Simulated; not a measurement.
# LiPd: stress in a strained cell

LiPd is deformed so: zz strain of -2 %. What stress and forces result, by LAPW, PAW and all-electron datasets made for the crystal?

Computed with an electronic-structure code (DFT PBEsol, scalar-relativistic, unless a step's input says otherwise).

### Step 1. The system as given

It takes space group P-6m2 (No. 187, hexagonal). The conventional cell has a = 2.767 Å, b = 2.767 Å, c = 4.149 Å, α = 90.00°, β = 90.00°, γ = 120.00°. Around Li (site symmetry -6m2) lie 6 Pd at 2.62 Å and 6 Li at 2.77 Å. Pd (site symmetry -6m2) has 6 Li at 2.62 Å and 6 Pd at 2.77 Å as nearest neighbours.

Structure file:

```
Li Pd
1.0
     2.76700    0.00000    0.00000
    -1.38350    2.39629    0.00000
     0.00000    0.00000    4.14900
Li Pd
1 1
Direct
  0.66667 0.33333 0.00000
  0.00000 0.00000 0.50000
```

Atoms are numbered in the order of the input: Li1, Pd2.

### Step 2. After the deformation

Space group P-6m2 before, P-6m2 after.

### Step 3. Full-potential LAPW

Contents of input.yaml:

```yaml
crystal:
  lattice:
    - [2.7669990074, 0.0, 0.0]
    - [-1.3834995037, 2.3962914327, 0.0]
    - [0.0, 0.0, 4.06602]
  atoms:
    - { symbol: Li, position: [0.6666666667, 0.3333333333, 0.0] }
    - { symbol: Pd, position: [0.0, 0.0, 0.5] }
kpoints:
  mp_grid: { grid: [14, 14, 8] }
  band_path:
    path:
      - [0.0, 0.0, 0.0]
      - [0.5, 0.0, 0.0]
      - [0.3333333333, 0.3333333333, 0.0]
      - [0.0, 0.0, 0.0]
      - [0.0, 0.0, 0.5]
      - [0.5, 0.0, 0.5]
      - [0.3333333333, 0.3333333333, 0.5]
      - [0.0, 0.0, 0.5]
      - [0.5, 0.0, 0.5]
    npoints: 5
scf:
  occupations: { method: fermi_dirac, width: 0.05 }
hamiltonian:
  xc: pbesol
  pseudopotentials: { kind: all_electron, lapw: { basis_error: 0.00025 } }
output:
  forces: true
  stress: true
  eigenvalues: true
```

The run is started by

```sh
> dft run input.yaml --threads 1 --pin off --max-ram 3072MiB --backend cpu --events-out ev --progress --plain --runs-dir out
```

What it wrote:

```text
LAPW: plane waves up to 8.909 Å⁻¹, error target 2.5e-4 eV per atom; small_component_spin mean_spin; Li in spheres of 1.202 Å, 3 of its electrons in bands, Dirac shells []; Pd in spheres of 1.383 Å, 28 of its electrons in bands, Dirac shells []
Engine: dft
Pseudopotentials: kind: all_electron
Pseudopotential: Li, LAPW, valence charge 3, Koelling and Harmon's equation, gaussian nucleus
Pseudopotential: Pd, LAPW, valence charge 28, Koelling and Harmon's equation, gaussian nucleus
Functional definition: PBEsol
  exchange = pbesol_x
  correlation = pbesol_c
Crystal: 2 atoms, lattice volume = 26.960 Å³
Basis set: ecut = 302.42633784383014 eV, 299 PW (Γ), exchange–correlation at level 2
Bands: 20, of which v1, the nominal top of the filled ones, is band 16 counted from 1 (15 counted from 0)
Symmetry: 12 space group operations
Space group: P-6m2 (ITA 187), of the structure as read, at distance tolerance 3.0e-5 Å
k-points: 120 of 1568 (time reversal used)
Non-local potential: Li, projectors of the file, none
Non-local potential: Pd, projectors of the file, none
Initial density: superposition of atomic densities (chi_scale 0.1, normalization cell, long waves kept (reshape's long-wave potential 0.00 eV rms))
Initial wavefunctions: plane waves of lowest kinetic energy (no species holds an atomic orbital)
Functional: x = pbesol(κ = 0.804, μ = 0.12345679012345678), c = pbesol(β = 0.046)
iter 1 solved again at ethr=1.62e-2 eV; its pass at ethr=1.00e-1 eV (dr2=5.03e0 eV) is discarded
SCF iter   1: F=—  HF=-137447.157516 eV  |F-HF|=—  |Δ(HF+E_count)|=         —  Δρ=9.12e-2  dr2=5.03e0  ethr=1.62e-2  ⟨swp⟩=2.0  Hψ=15275  notcnv=0
preconditioner: auto → none  [metal: Δε(μ)=0.056 eV  Ē_g=9.111 eV  σ=0.050 eV  W_gap=0.27  n_scr=8 (ndim 8)  ℏωp=23.7 eV  f_vac=0.000  D(μ)=0.49/eV (n_scr^D=2)  sad-step TF]
SCF iter   2: F=—  HF=-137446.898604 eV  |F-HF|=—  |Δ(HF+E_count)|=   2.59e-1  Δρ=4.02e-2  dr2=7.83e-1  ethr=1.62e-2  ⟨swp⟩=3.0  Hψ=6763  notcnv=0
iter 3 solved again at ethr=2.04e-4 eV; its pass at ethr=2.53e-3 eV (dr2=6.33e-2 eV) is discarded
SCF iter   3: F=—  HF=-137444.358248 eV  |F-HF|=—  |Δ(HF+E_count)|=    2.54e0  Δρ=8.57e-3  dr2=6.33e-2  ethr=2.04e-4  ⟨swp⟩=2.0  Hψ=11663  notcnv=0
SCF iter   4: F=—  HF=-137444.301739 eV  |F-HF|=—  |Δ(HF+E_count)|=         —  Δρ=4.32e-3  dr2=5.84e-3  ethr=2.04e-4  ⟨swp⟩=2.1  Hψ=7094  notcnv=0  defer=1
the basis was enlarged: its passes take 977.5 KiB over the memory plan, 1 of 1 planned eigensolver slots
SCF iter   5: F=—  HF=-137444.299794 eV  |F-HF|=—  |Δ(HF+E_count)|=   1.95e-3  Δρ=6.83e-4  dr2=1.90e-4  ethr=1.88e-5  ⟨swp⟩=2.0  Hψ=6714  notcnv=0
SCF iter   6: F=—  HF=-137444.299610 eV  |F-HF|=—  |Δ(HF+E_count)|=   1.84e-4  Δρ=1.10e-4  dr2=6.02e-6  ethr=6.14e-7  ⟨swp⟩=2.8  Hψ=6677  notcnv=0
SCF iter   7: F=—  HF=-137444.299608 eV  |F-HF|=—  |Δ(HF+E_count)|=   1.60e-6  Δρ=5.18e-5  dr2=1.84e-6  ethr=1.94e-8  ⟨swp⟩=2.0  Hψ=6566  notcnv=0
SCF iter   8: F=—  HF=-137444.299607 eV  |F-HF|=—  |Δ(HF+E_count)|=   7.66e-7  Δρ=1.12e-5  dr2=1.01e-7  ethr=5.94e-9  ⟨swp⟩=2.0  Hψ=6563  notcnv=0
SCF iter   9: F=-137444.299607 eV  HF=-137444.299607 eV  |F-HF|=3.38e-9  |Δ(HF+E_count)|=   3.28e-8  Δρ=1.72e-6  dr2=2.38e-9  ethr=3.25e-10  ⟨swp⟩=2.0  Hψ=6563  notcnv=0
SCF 1 converged in 9 iterations: F = -137444.299607 eV  dr2 = 2.38e-9
NSCF: frozen V_eff on 41 k-points
SCF converged after 9 iterations
Free energy (F): -137444.299607 eV
Harris-Foulkes:  -137444.299607 eV  (|F-HF|=3.38e-9)
Internal energy: -137444.295987 eV  (E = F + TS)
E sigma→0 (E₀):  -137444.297797 eV
Entropy (-TS):   -0.003620 eV (-1.810 meV/atom)
Fermi energy:    12.848106 eV
--- Per-component energies (eV) ---
  E_band       = -3430.651312
  E_kinetic    = 143417.607342
  E_xc         = -3905.572687
  E_electrostatic = -276956.330642  (all electrons and nuclei)
  E_smearing   = -0.003620  (= −TS)
  E_closure    = 0.000000  (closes the sum)
  E_atoms      = -137437.080509  (free atoms, spherical and without spin; not in F)
  Σ components = -137444.299607   (vs F -137444.299607, Δ=0.00e0)
  Basis errors (estimates in eV, not in F): energy 3.9e-5 per atom: plane waves 2.8e-5 (1.5e-5 summed), levels above the bands 3.2e-104, relativity 2.5e-9, radial functions 1.1e-5, core shells 4.6e-8; eigenvalues (radial functions only) 4.1e-7; not estimated: angular momenta, meshes, grids; target (lapw.basis_error) 2.5e-4; muffin-tin radii Li 1.202 Å, Pd 1.383 Å
--- Forces (eV/Å), atoms counted from 1 ---
  atom   1  Li    -0.00000000     0.00000000     0.00000000
  atom   2  Pd     0.00000000     0.00000000     0.00000000
  max |Σ_I F_I| component: 2.31e-18 eV/Å
--- Stress (GPa, compression-positive) ---
       -1.792026       0.000000      -0.000000
        0.000000      -1.792026      -0.000000
       -0.000000      -0.000000       2.017897
  P = ⅓ Tr σ = -0.5221 GPa (-5.221 kbar)
--- Band table (eV; the first three rows and the last of 120) ---
  k-point 0: bands = ["-311.5427", "-311.5196", "-311.5196", "-311.5160", "-311.5160", "-71.1629", "-36.9058", "-36.7692", "-36.7692", "-32.0024", "6.8479", "8.9336", "10.2574", "10.2574", "11.7744", "11.7744", "14.2586", "20.9374", "29.3348", "29.3348"]
  k-point 1: bands = ["-311.5427", "-311.5196", "-311.5196", "-311.5160", "-311.5160", "-71.1628", "-36.9065", "-36.7692", "-36.7692", "-32.0015", "6.9080", "9.0058", "10.2598", "10.2598", "11.7653", "11.7653", "13.7840", "21.5953", "29.3541", "29.3541"]
  k-point 2: bands = ["-311.5427", "-311.5196", "-311.5196", "-311.5160", "-311.5160", "-71.1628", "-36.9083", "-36.7692", "-36.7692", "-31.9994", "7.0516", "9.2519", "10.2658", "10.2658", "11.7434", "11.7434", "12.7374", "23.1812", "29.3556", "29.3556"]
  k-point 119: bands = ["-311.5427", "-311.5196", "-311.5196", "-311.5160", "-311.5160", "-71.1245", "-37.0012", "-36.9560", "-36.8630", "-31.9562", "9.4117", "9.6951", "9.9941", "10.3908", "11.2360", "15.7332", "18.4788", "18.7021", "19.8482", "21.1962"]
```

Wall time 20 s (1 thread of Intel Xeon 6975P-C (Granite Rapids), shared host); peak memory 0.49 GiB.

Read from it: pressure -0.52 GPa; no gap.

### Step 4. PAW with frozen cores

Contents of input.yaml:

```yaml
crystal:
  lattice:
    - [2.7669990074, 0.0, 0.0]
    - [-1.3834995037, 2.3962914327, 0.0]
    - [0.0, 0.0, 4.06602]
  atoms:
    - { symbol: Li, position: [0.6666666667, 0.3333333333, 0.0] }
    - { symbol: Pd, position: [0.0, 0.0, 0.5] }
kpoints:
  mp_grid: { grid: [14, 14, 8] }
scf:
  occupations: { method: fermi_dirac, width: 0.05 }
hamiltonian:
  xc: pbesol
  pseudopotentials: { kind: paw }
output:
  forces: true
  stress: true
  eigenvalues: true
  efg: { contact_densities: true }
  write_density: true
  write_potential: true
  elf: true
  volumetric_format: npy
```

The run is started by

```sh
> dft run input.yaml --threads 1 --pin off --max-ram 3072MiB --backend cpu --events-out ev --progress --plain --runs-dir out
```

What it wrote:

```text
Pd: output.efg is read without spin–orbit coupling, which moves field gradients at and beside such atoms by some per cent and up to a factor of two; PAW files take it under magnetization.noncollinear and magnetization.spin_orbit
[... 1 set-up line as earlier in the session ...]
Pseudopotentials: kind: paw
Pseudopotential: Li, paw, valence charge 3, recommended cutoff 420 eV (normal)
Pseudopotential: Pd, paw, valence charge 18, recommended cutoff 420 eV (normal)
[... 3 set-up lines as earlier in the session ...]
Crystal: 2 atoms, lattice volume = 26.960 Å³
Basis set: ecut = 420 eV, 529 PW (Γ), exchange–correlation on 40×40×60 points (8 copies of the dense FFT grid, shifted against one another)
Bands: 15, of which v1, the nominal top of the filled ones, is band 11 counted from 1 (10 counted from 0)
[... 2 set-up lines as earlier in the session ...]
k-points: 120 of 1568 (time reversal used)
Non-local potential: Li, projectors of the file, l = 0: 3, l = 1: 2, l = 2: 1
Non-local potential: Pd, projectors of the file, l = 0: 2, l = 1: 2, l = 2: 2, l = 3: 1
PAW form: soft (Blöchl's): semilocal exchange-correlation on the pseudo side does not see the compensation charge
PAW frozen core: Pd, regenerated for the run's functional, and the local potential with it (the file was generated under x = pbe(κ = 0.804, μ = 0.2195149727645171), c = pbe(β = 0.06672455060314922))
PAW one-centre angular grid: Li, 110 points (default); XC on 64 Gauss nodes
PAW one-centre angular grid: Pd, 590 points (default); XC on 64 Gauss nodes
Initial density: superposition of atomic densities (neutral atoms: chi_scale 0, normalization atom), corrected by the library's trained network
Initial wavefunctions: pseudopotential atomic-orbital guess
[... 1 set-up line as earlier in the session ...]
SCF iter   1: F=—  HF=-7110.455417 eV  |F-HF|=—  |Δ(HF+E_count)|=         —  Δρ=7.76e-3  dr2=1.53e-2  ethr=1.77e-3  ⟨swp⟩=5.7  Hψ=9740  notcnv=0
preconditioner: auto → none  [metal: Δε(μ)=0.020 eV  Ē_g=10.404 eV  σ=0.050 eV  W_gap=0.10  n_scr=2 (ndim 8)  ℏωp=23.7 eV  f_vac=0.000  D(μ)=0.48/eV (n_scr^D=2)  sad-step TF]
SCF iter   2: F=—  HF=-7110.452541 eV  |F-HF|=—  |Δ(HF+E_count)|=   2.88e-3  Δρ=3.57e-3  dr2=3.38e-3  ethr=7.30e-5  ⟨swp⟩=1.1  Hψ=2781  notcnv=0  defer=1
SCF iter   3: F=—  HF=-7110.451820 eV  |F-HF|=—  |Δ(HF+E_count)|=   7.21e-4  Δρ=4.12e-4  dr2=4.82e-5  ethr=1.61e-5  ⟨swp⟩=2.2  Hψ=2551  notcnv=0  defer=1
SCF iter   4: F=—  HF=-7110.451819 eV  |F-HF|=—  |Δ(HF+E_count)|=   6.38e-7  Δρ=6.00e-5  dr2=5.55e-7  ethr=2.29e-7  ⟨swp⟩=2.2  Hψ=2370  notcnv=0  defer=1
iter 5 did not close the SCF: its close was put off for the readings that it lacked (scf_convergence_deferred on its scf_iter line)
SCF iter   5: F=-7110.451819 eV  HF=-7110.451819 eV  |F-HF|=1.99e-9  |Δ(HF+E_count)|=   5.75e-8  Δρ=6.22e-6  dr2=4.79e-9  ethr=2.64e-9  ⟨swp⟩=2.1  Hψ=2533  notcnv=0  defer=1
SCF iter   6: F=-7110.451819 eV  HF=-7110.451819 eV  |F-HF|=1.15e-10  |Δ(HF+E_count)|=   2.48e-9  Δρ=8.67e-7  dr2=1.75e-10  ethr=2.28e-11  ⟨swp⟩=4.8  Hψ=8796  notcnv=0
SCF 1 converged in 6 iterations: F = -7110.451819 eV  dr2 = 1.75e-10
SCF converged after 6 iterations
Free energy (F): -7110.451819 eV
Harris-Foulkes:  -7110.451819 eV  (|F-HF|=1.15e-10)
Internal energy: -7110.448204 eV  (E = F + TS)
E sigma→0 (E₀):  -7110.450012 eV
Entropy (-TS):   -0.003615 eV (-1.807 meV/atom)
Fermi energy:    12.009948 eV
--- Per-component energies (eV) ---
  E_band       = -333.045177
  E_kinetic    = 538.218711
  E_local      = -2675.673611  (includes V_loc(G=0)·N_el)
  E_nonlocal   = 185.823667
  E_hartree    = 1093.340304
  E_xc         = -178.909097
  E_vxc        = -225.736942  (∫ρ·V_xc dr)
  E_paw        = -3704.925853  (= ΣΔE_a)
  E_vpaw       = -342.358572  (= ΣTr[D̂ρ^β])
  E_aug_tail   = 0.000230  (compensation charges beyond the density's cutoff)
  E_ewald      = -2368.625079
  E_core_change = 0.302524  (= ΣΔE_core)
  E_smearing   = -0.003615  (= −TS)
  E_closure    = -0.000000  (closes the sum)
  Σ components = -7110.451819   (vs F -7110.451819, Δ=0.00e0)
--- Forces (eV/Å), atoms counted from 1 ---
  atom   1  Li    -0.00000000     0.00000000     0.00000000
  atom   2  Pd     0.00000000     0.00000000     0.00000000
  max |Σ_I F_I| component: 9.25e-18 eV/Å
--- Stress (GPa, compression-positive) ---
       -1.752675       0.000000      -0.000000
        0.000000      -1.752675      -0.000000
       -0.000000      -0.000000       2.040952
  P = ⅓ Tr σ = -0.4881 GPa (-4.881 kbar)
--- PAW observables at the nuclei: V_zz in 10²¹ V/m², potentials from the cell's mean, atoms counted from 1 ---
  atom   1  Li V_zz =    -0.200988   η = 0.0000   by run symmetry: allowed
            electrostatic potential = -174.090288 V   contact ρ = 93.332056 e/Å³
  atom   2  Pd V_zz =   +10.064749   η = 0.0000   by run symmetry: allowed
            electrostatic potential = -7246.975089 V   contact ρ = 864363.560704 e/Å³
--- Band table (eV; the first three rows and the last of 120) ---
  k-point 0: bands = ["-72.0125", "-37.7513", "-37.6147", "-37.6147", "-32.8241", "6.0104", "8.0972", "9.4200", "9.4200", "10.9361", "10.9361", "13.4198", "20.0963", "28.4931", "28.4931"]
  k-point 1: bands = ["-72.0125", "-37.7521", "-37.6147", "-37.6147", "-32.8233", "6.0708", "8.1692", "9.4224", "9.4224", "10.9269", "10.9269", "12.9455", "20.7532", "28.5127", "28.5127"]
  k-point 2: bands = ["-72.0125", "-37.7539", "-37.6147", "-37.6147", "-32.8211", "6.2153", "8.4147", "9.4285", "9.4285", "10.9051", "10.9051", "11.8991", "22.3371", "28.5148", "28.5148"]
  k-point 119: bands = ["-71.9742", "-37.8464", "-37.8013", "-37.7086", "-32.7778", "8.5754", "8.8586", "9.1573", "9.5536", "10.3980", "14.8945", "17.6424", "17.8641", "19.0025", "20.3502"]
```

It took 3.3 s on 1 thread of Intel Xeon 6975P-C (Granite Rapids), shared host; peak memory 0.44 GiB.

In short: pressure -0.49 GPa; no gap; Vzz Li1 -0.20 (η = 0.00), Pd2 10.06 (η = 0.00) (10²¹ V/m²).

Density in a lattice plane of the grid's cell (edges 2.77 and 4.07 Å, at 0.000 of the third edge), which holds Pd.

Ten even steps from ' ' (0.07 e/Å³) to '@' (13.79 e/Å³):
```
                                
                                
                                
                                
                                
....                          ..
----::..                  ..::--
##**++--..              ..--++**
@@%%##==::              ::==##%%
@@@@##++::..          ..::++##@@
@@%%##==::              ::==##%%
##**++--..              ..--++**
----::..                  ..::--
....                          ..
                                
                                
                                
                                
                                
                                
```
Columns run along the first of these edges and rows up along the second, over one cell in 16 and 20 even steps from the bottom left corner. Atoms in the plane (fractional): Pd at (1.00, 0.50).

ELF in the same plane.

Ten even steps from ' ' (0.02) to '@' (0.52):
```
======--::              ..--====
++++++==--::          ..--==++++
++++++++==--::::..::::--==++++++
++++++++++======--======++++++++
****++++++==============++++++**
%%%%##**++==============++**##%%
@@@@@@%%##++==========++##%%@@@@
%%@@@@@@%%**==========**%%@@@@@@
++##@@@@@@**==--==--==**@@@@@@##
==**%%@@@@##==--==--==##@@@@%%**
++##@@@@@@**==--==--==**@@@@@@##
%%@@@@@@%%**==========**%%@@@@@@
@@@@@@%%##++==========++##%%@@@@
%%%%##**++==============++**##%%
****++++++==============++++++**
++++++++++======--======++++++++
++++++++==--::::..::::--==++++++
++++++==--::          ..--==++++
======--::              ..--====
====--::..              ..::--==
```
Columns run along the first of these edges and rows up along the second, over one cell in 16 and 20 even steps from the bottom left corner. Atoms in the plane (fractional): Pd at (1.00, 0.50).

Both are smooth fields of the valence electrons: close to the nuclei they are not physical.

(Continued in part 2 of 2.)
